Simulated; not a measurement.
# Ta: energies, forces and stress near the listed structure

How do energy, forces, pressure and gap of Ta change under further strains and shifts, swapped elements, distortions that keep the symmetry? Each case is one self-consistent run.

Computed with an electronic-structure code (DFT PBE, scalar-relativistic, plane waves, PAW, unless a step's input says otherwise).

1 further run of the same task is left out (it didn't finish).

### 1 Starting point

It takes space group P6_3/mmc (No. 194, hexagonal). The conventional cell has a = 2.900 Å, b = 2.900 Å, c = 5.166 Å, α = 90.00°, β = 90.00°, γ = 120.00°. Ta (site symmetry -6m2) has 12 Ta at 2.90 to 3.08 Å as nearest neighbours.

Coordinates:

```
Ta
1.0
     2.90037    0.00000    0.00000
    -1.45019    2.51180    0.00000
     0.00000    0.00000    5.16627
Ta
2
Direct
  0.66667 0.33333 0.75000
  0.33333 0.66667 0.25000
```

The structure comes from the Materials Project (structure only).

### 2 A change within the space group

What differs from the listed cell: strain xx, yy, zz, yz, xz, xy = +6.1, +6.1, +0.1, +0.0, +0.0, +0.0 %.

input.yaml

```yaml
crystal:
  lattice:
    - [3.0786579439, 0.0, 0.0]
    - [-1.539328972, 2.666195989, 0.0]
    - [0.0, 0.0, 5.1738684228]
  atoms:
    - { symbol: Ta, position: [0.66666667, 0.33333333, 0.75] }
    - { symbol: Ta, position: [0.33333333, 0.66666667, 0.25] }
basis:
  ecutwfc: 420
kpoints:
  mp_grid: { grid: [18, 18, 8] }
hamiltonian:
  xc: pbe
scf:
  occupations: { method: gaussian, width: 0.1 }
output:
  forces: true
  stress: true
  eigenvalues: true
```

Started as:

```
> dft run input.yaml --threads 1 --pin off --max-ram 1331MiB --backend cpu --events-out ev --progress --plain --runs-dir out
```

Standard output, cut to the lines that bear on the results:

```text
Warning: RAYON_NUM_THREADS=1 ignored (pool sized by the plan → 1); use --threads N
[...]
Pseudopotentials: kind: paw
Pseudopotential: Ta, paw, valence charge 13, recommended cutoff 420 eV (normal), Ta.paw
Functional definition: PBE
[...]
Crystal: 2 atoms, lattice volume = 42.469 Å³
Basis set: ecut = 420 eV, 809 PW (Γ), exchange–correlation on 48×48×72 points (8 copies of the dense FFT grid, shifted against one another)
Bands: 17, of which v1, the nominal top of the filled ones, is band 13 counted from 1 (12 counted from 0)
Symmetry: 24 space group operations
Space group: P63/mmc (ITA 194), of the structure as read, at distance tolerance 3.5e-5 Å
k-points: 185 of 2592
[...]
SCF iter   1: F=—  HF=-19863.579838 eV  |F-HF|=—  |Δ(HF+E_count)|=         —  Δρ=5.82e-3  dr2=7.84e-3  ethr=1.77e-3  ⟨swp⟩=5.0  Hψ=13935  notcnv=0
[...]
SCF iter   6: F=-19863.579631 eV  HF=-19863.579631 eV  |F-HF|=1.93e-10  |Δ(HF+E_count)|=   3.98e-9  Δρ=3.88e-6  dr2=4.36e-9  ethr=3.85e-10  ⟨swp⟩=4.6  Hψ=10887  notcnv=0
[...]
SCF converged after 6 iterations
Free energy (F): -19863.579631 eV
[...]
E sigma→0 (E₀):  -19863.571539 eV
Entropy (-TS):   -0.016184 eV (-8.092 meV/atom)
Fermi energy:    15.829387 eV
[...]
--- Forces (eV/Å), atoms counted from 1 ---
  atom   1  Ta    -0.00000000    -0.00000000    -0.00000000
  atom   2  Ta     0.00000000     0.00000000     0.00000000
[...]
--- Stress (GPa, compression-positive) ---
      -21.408555      -0.000000       0.000000
        0.000000     -21.408555       0.000000
        0.000000       0.000000     -13.722314
  P = ⅓ Tr σ = -18.8465 GPa (-188.465 kbar)
--- Band table (eV; the first three rows and the last of 185) ---
  k-point 0: bands = ["-52.0998", "-52.0562", "-18.8467", "-18.2868", "-18.2868", "-18.2262", "-18.2095", "-18.2095", "8.1430", "11.5059", "15.8581", "15.9084", "16.2995", "16.2995", "16.8867", "16.8867", "17.9849"]
[...]
```

Run time: 5.3 s. Hardware: 1 thread of an Arm CPU, shared host; peak memory 0.38 GiB.

### 3 A run with other settings

Edit input.yaml of step 2 so:

```diff
@@ -15,6 +15,7 @@
 scf:
-  occupations: { method: gaussian, width: 0.1 }
+  occupations: { method: fermi_dirac, width: 2.0 }
+  max_iter: 60
 output:
   forces: true
+  eigenvalues: true
   stress: true
-  eigenvalues: true
```

Started as:

```
> dft run input.yaml --threads 1 --pin off --max-ram 1331MiB --backend cpu --events-out ev --progress --plain --runs-dir out
```

Standard output, cut to the lines that bear on the results:

```text
Warning: RAYON_NUM_THREADS=1 ignored (pool sized by the plan → 1); use --threads N
band count auto-derived: 37 (N_el = 26.0; filled up to band 13; 17 by the electrons, moments and atoms)
[...]
[... 3 set-up lines as earlier in the session ...]
[...]
Crystal: 2 atoms, lattice volume = 42.469 Å³
Basis set: ecut = 420 eV, 809 PW (Γ), exchange–correlation on 48×48×72 points (8 copies of the dense FFT grid, shifted against one another)
Bands: 37, of which v1, the nominal top of the filled ones, is band 13 counted from 1 (12 counted from 0)
[... 2 set-up lines as earlier in the session ...]
k-points: 185 of 2592
[...]
SCF iter   1: F=—  HF=-19877.731143 eV  |F-HF|=—  |Δ(HF+E_count)|=         —  Δρ=3.06e-2  dr2=4.75e-1  ethr=1.77e-3  ⟨swp⟩=7.0  Hψ=28985  notcnv=0
[...]
SCF iter   6: F=-19877.542230 eV  HF=-19877.542230 eV  |F-HF|=4.90e-9  |Δ(HF+E_count)|=   7.55e-8  Δρ=1.23e-5  dr2=6.01e-8  ethr=3.85e-10  ⟨swp⟩=5.2  Hψ=28378  notcnv=0
[...]
SCF converged after 6 iterations
Free energy (F): -19877.542230 eV
[...]
E sigma→0 (E₀):  -19865.790683 eV
Entropy (-TS):   -23.503093 eV (-11751.546 meV/atom)
Fermi energy:    15.965301 eV
[...]
--- Forces (eV/Å), atoms counted from 1 ---
  atom   1  Ta    -0.00000000     0.00000000     0.00000000
  atom   2  Ta     0.00000000     0.00000000    -0.00000000
[...]
--- Stress (GPa, compression-positive) ---
       21.497932       0.000000       0.000000
        0.000000      21.497932      -0.000000
        0.000000      -0.000000      17.356883
  P = ⅓ Tr σ = 20.1176 GPa (201.176 kbar)
--- Band table (eV; the first three rows and the last of 185) ---
[...]
```

Wall time 10 s (1 thread of an Arm CPU, shared host); peak memory 0.46 GiB.

### 4 Can this result be trusted?

The run converged and reported no error. It gives a pressure of 20 GPa, far from the sound run.

In the input, scf.occupations.method is fermi_dirac; scf.occupations.width is 2.0. A smearing of this width stands for electrons at many thousands of kelvin; it empties bonding states and fills antibonding ones. A Fermi-Dirac width of 2 eV is an electron temperature of 23200 K.

The way back: set scf.occupations.method to gaussian and scf.occupations.width to 0.1.

| run | ending | energy change | pressure (GPa) | gap (eV) | force (eV/Å) | cycles | time |
| --- | --- | --- | --- | --- | --- | --- | --- |
| step 2 | converged | 0 | -18.8 | 0.00 | 0.00 | 6 | 5.3 s |
| altered | converged | -1.11 eV/atom (σ→0) | 20.1 | 0.00 | 0.00 | 6 | 10 s |

Changing the smearing moves the energy by -1.11 eV/atom (σ→0 values), and the pressure goes from -18.8 to 20.1 GPa. Cost: 10 s against 5.3 s.

### 5 Substitution of an element, cell strained: Ta → Nb, first probe

Against the listed cell: Nb takes all sites of Ta, and lengths are scaled by 0.979 as a first guess of the size; strain xx, yy, zz, yz, xz, xy = +0.8, +0.8, +0.8, +0.0, +0.0, +0.0 %.

input.yaml

```yaml
crystal:
  lattice:
    - [2.8628280186, 0.0, 0.0]
    - [-1.4314140093, 2.4792817908, 0.0]
    - [0.0, 0.0, 5.0993988319]
  atoms:
    - { symbol: Nb, position: [0.66666667, 0.33333333, 0.75] }
    - { symbol: Nb, position: [0.33333333, 0.66666667, 0.25] }
basis:
  ecutwfc: 420
kpoints:
  mp_grid: { grid: [9, 9, 4] }
hamiltonian:
  xc: pbe
scf:
  occupations: { method: gaussian, width: 0.1 }
output:
  forces: true
  stress: true
  eigenvalues: true
```

Started as:

```
> dft run input.yaml --threads 1 --pin off --max-ram 1331MiB --backend cpu --events-out ev --progress --plain --runs-dir out
```

Standard output, cut to the lines that bear on the results:

```text
Warning: RAYON_NUM_THREADS=1 ignored (pool sized by the plan → 1); use --threads N
[...]
[... 1 set-up line as earlier in the session ...]
Pseudopotential: Nb, paw, valence charge 13, recommended cutoff 420 eV (normal), Nb.paw
[... 1 set-up line as earlier in the session ...]
[...]
Crystal: 2 atoms, lattice volume = 36.194 Å³
Basis set: ecut = 420 eV, 713 PW (Γ), exchange–correlation on 40×40×72 points (8 copies of the dense FFT grid, shifted against one another)
Bands: 17, of which v1, the nominal top of the filled ones, is band 13 counted from 1 (12 counted from 0)
[... 1 set-up line as earlier in the session ...]
Space group: P63/mmc (ITA 194), of the structure as read, at distance tolerance 3.3e-5 Å
k-points: 36 of 324
[...]
SCF iter   1: F=—  HF=-9103.957960 eV  |F-HF|=—  |Δ(HF+E_count)|=         —  Δρ=2.69e-3  dr2=1.77e-3  ethr=1.77e-3  ⟨swp⟩=5.0  Hψ=2736  notcnv=0
[...]
SCF iter   6: F=-9103.957931 eV  HF=-9103.957931 eV  |F-HF|=4.23e-9  |Δ(HF+E_count)|=   1.26e-8  Δρ=5.02e-6  dr2=5.90e-9  ethr=1.72e-10  ⟨swp⟩=1.7  Hψ=1918  notcnv=0
[...]
SCF converged after 6 iterations
Free energy (F): -9103.957931 eV
[...]
E sigma→0 (E₀):  -9103.949844 eV
Entropy (-TS):   -0.016173 eV (-8.087 meV/atom)
Fermi energy:    18.050261 eV
[...]
--- Forces (eV/Å), atoms counted from 1 ---
  atom   1  Nb     0.00000000     0.00000000     0.00000000
  atom   2  Nb    -0.00000000    -0.00000000     0.00000000
[...]
--- Stress (GPa, compression-positive) ---
        3.594702       0.000000       0.000000
       -0.000000       3.594702       0.000000
        0.000000       0.000000       8.460189
  P = ⅓ Tr σ = 5.2165 GPa (52.165 kbar)
--- Band table (eV; the first three rows and the last of 36) ---
  k-point 0: bands = ["-36.6456", "-36.4873", "-13.2109", "-12.1186", "-11.9891", "-11.9891", "-11.8836", "-11.8836", "11.7945", "14.0812", "17.2410", "18.3123", "18.3123", "18.7902", "18.8233", "18.8233", "20.4920"]
[...]
```

Run time: 1.1 s. Hardware: 1 thread of an Arm CPU, shared host; peak memory 0.28 GiB.

### 6 One element swapped, cell strained: Ta → Nb

Edit input.yaml of step 5 so:

```diff
@@ -11,3 +11,3 @@
 kpoints:
-  mp_grid: { grid: [9, 9, 4] }
+  mp_grid: { grid: [18, 18, 8] }
 hamiltonian:
```

Started as:

```
> dft run input.yaml --threads 1 --pin off --max-ram 1331MiB --backend cpu --events-out ev --progress --plain --runs-dir out
```

Standard output, cut to the lines that bear on the results:

```text
Warning: RAYON_NUM_THREADS=1 ignored (pool sized by the plan → 1); use --threads N
[...]
[... 3 set-up lines as earlier in the session ...]
[...]
Crystal: 2 atoms, lattice volume = 36.194 Å³
Basis set: ecut = 420 eV, 713 PW (Γ), exchange–correlation on 40×40×72 points (8 copies of the dense FFT grid, shifted against one another)
Bands: 17, of which v1, the nominal top of the filled ones, is band 13 counted from 1 (12 counted from 0)
[... 2 set-up lines as earlier in the session ...]
k-points: 185 of 2592
[...]
SCF iter   1: F=—  HF=-9103.961379 eV  |F-HF|=—  |Δ(HF+E_count)|=         —  Δρ=3.69e-3  dr2=4.26e-3  ethr=1.77e-3  ⟨swp⟩=5.0  Hψ=13922  notcnv=0
[...]
SCF iter   6: F=-9103.960570 eV  HF=-9103.960570 eV  |F-HF|=1.78e-8  |Δ(HF+E_count)|=   1.30e-8  Δρ=1.06e-5  dr2=2.72e-8  ethr=3.85e-10  ⟨swp⟩=4.3  Hψ=9760  notcnv=0
[...]
SCF converged after 6 iterations
Free energy (F): -9103.960570 eV
[...]
E sigma→0 (E₀):  -9103.954459 eV
Entropy (-TS):   -0.012222 eV (-6.111 meV/atom)
Fermi energy:    18.065895 eV
[...]
--- Forces (eV/Å), atoms counted from 1 ---
  atom   1  Nb     0.00000000     0.00000000     0.00000000
  atom   2  Nb    -0.00000000    -0.00000000     0.00000000
[...]
--- Stress (GPa, compression-positive) ---
        3.688375      -0.000000       0.000000
       -0.000000       3.688375       0.000000
        0.000000       0.000000       7.945799
  P = ⅓ Tr σ = 5.1075 GPa (51.075 kbar)
--- Band table (eV; the first three rows and the last of 185) ---
  k-point 0: bands = ["-36.6328", "-36.4743", "-13.2046", "-12.1110", "-11.9750", "-11.9750", "-11.8693", "-11.8693", "11.7950", "14.0916", "17.2462", "18.3252", "18.3252", "18.7853", "18.8370", "18.8370", "20.4953"]
[...]
```

Run time: 4.4 s. Hardware: 1 thread of an Arm CPU, shared host; peak memory 0.36 GiB.

(Part 1 of 2 ends here.)
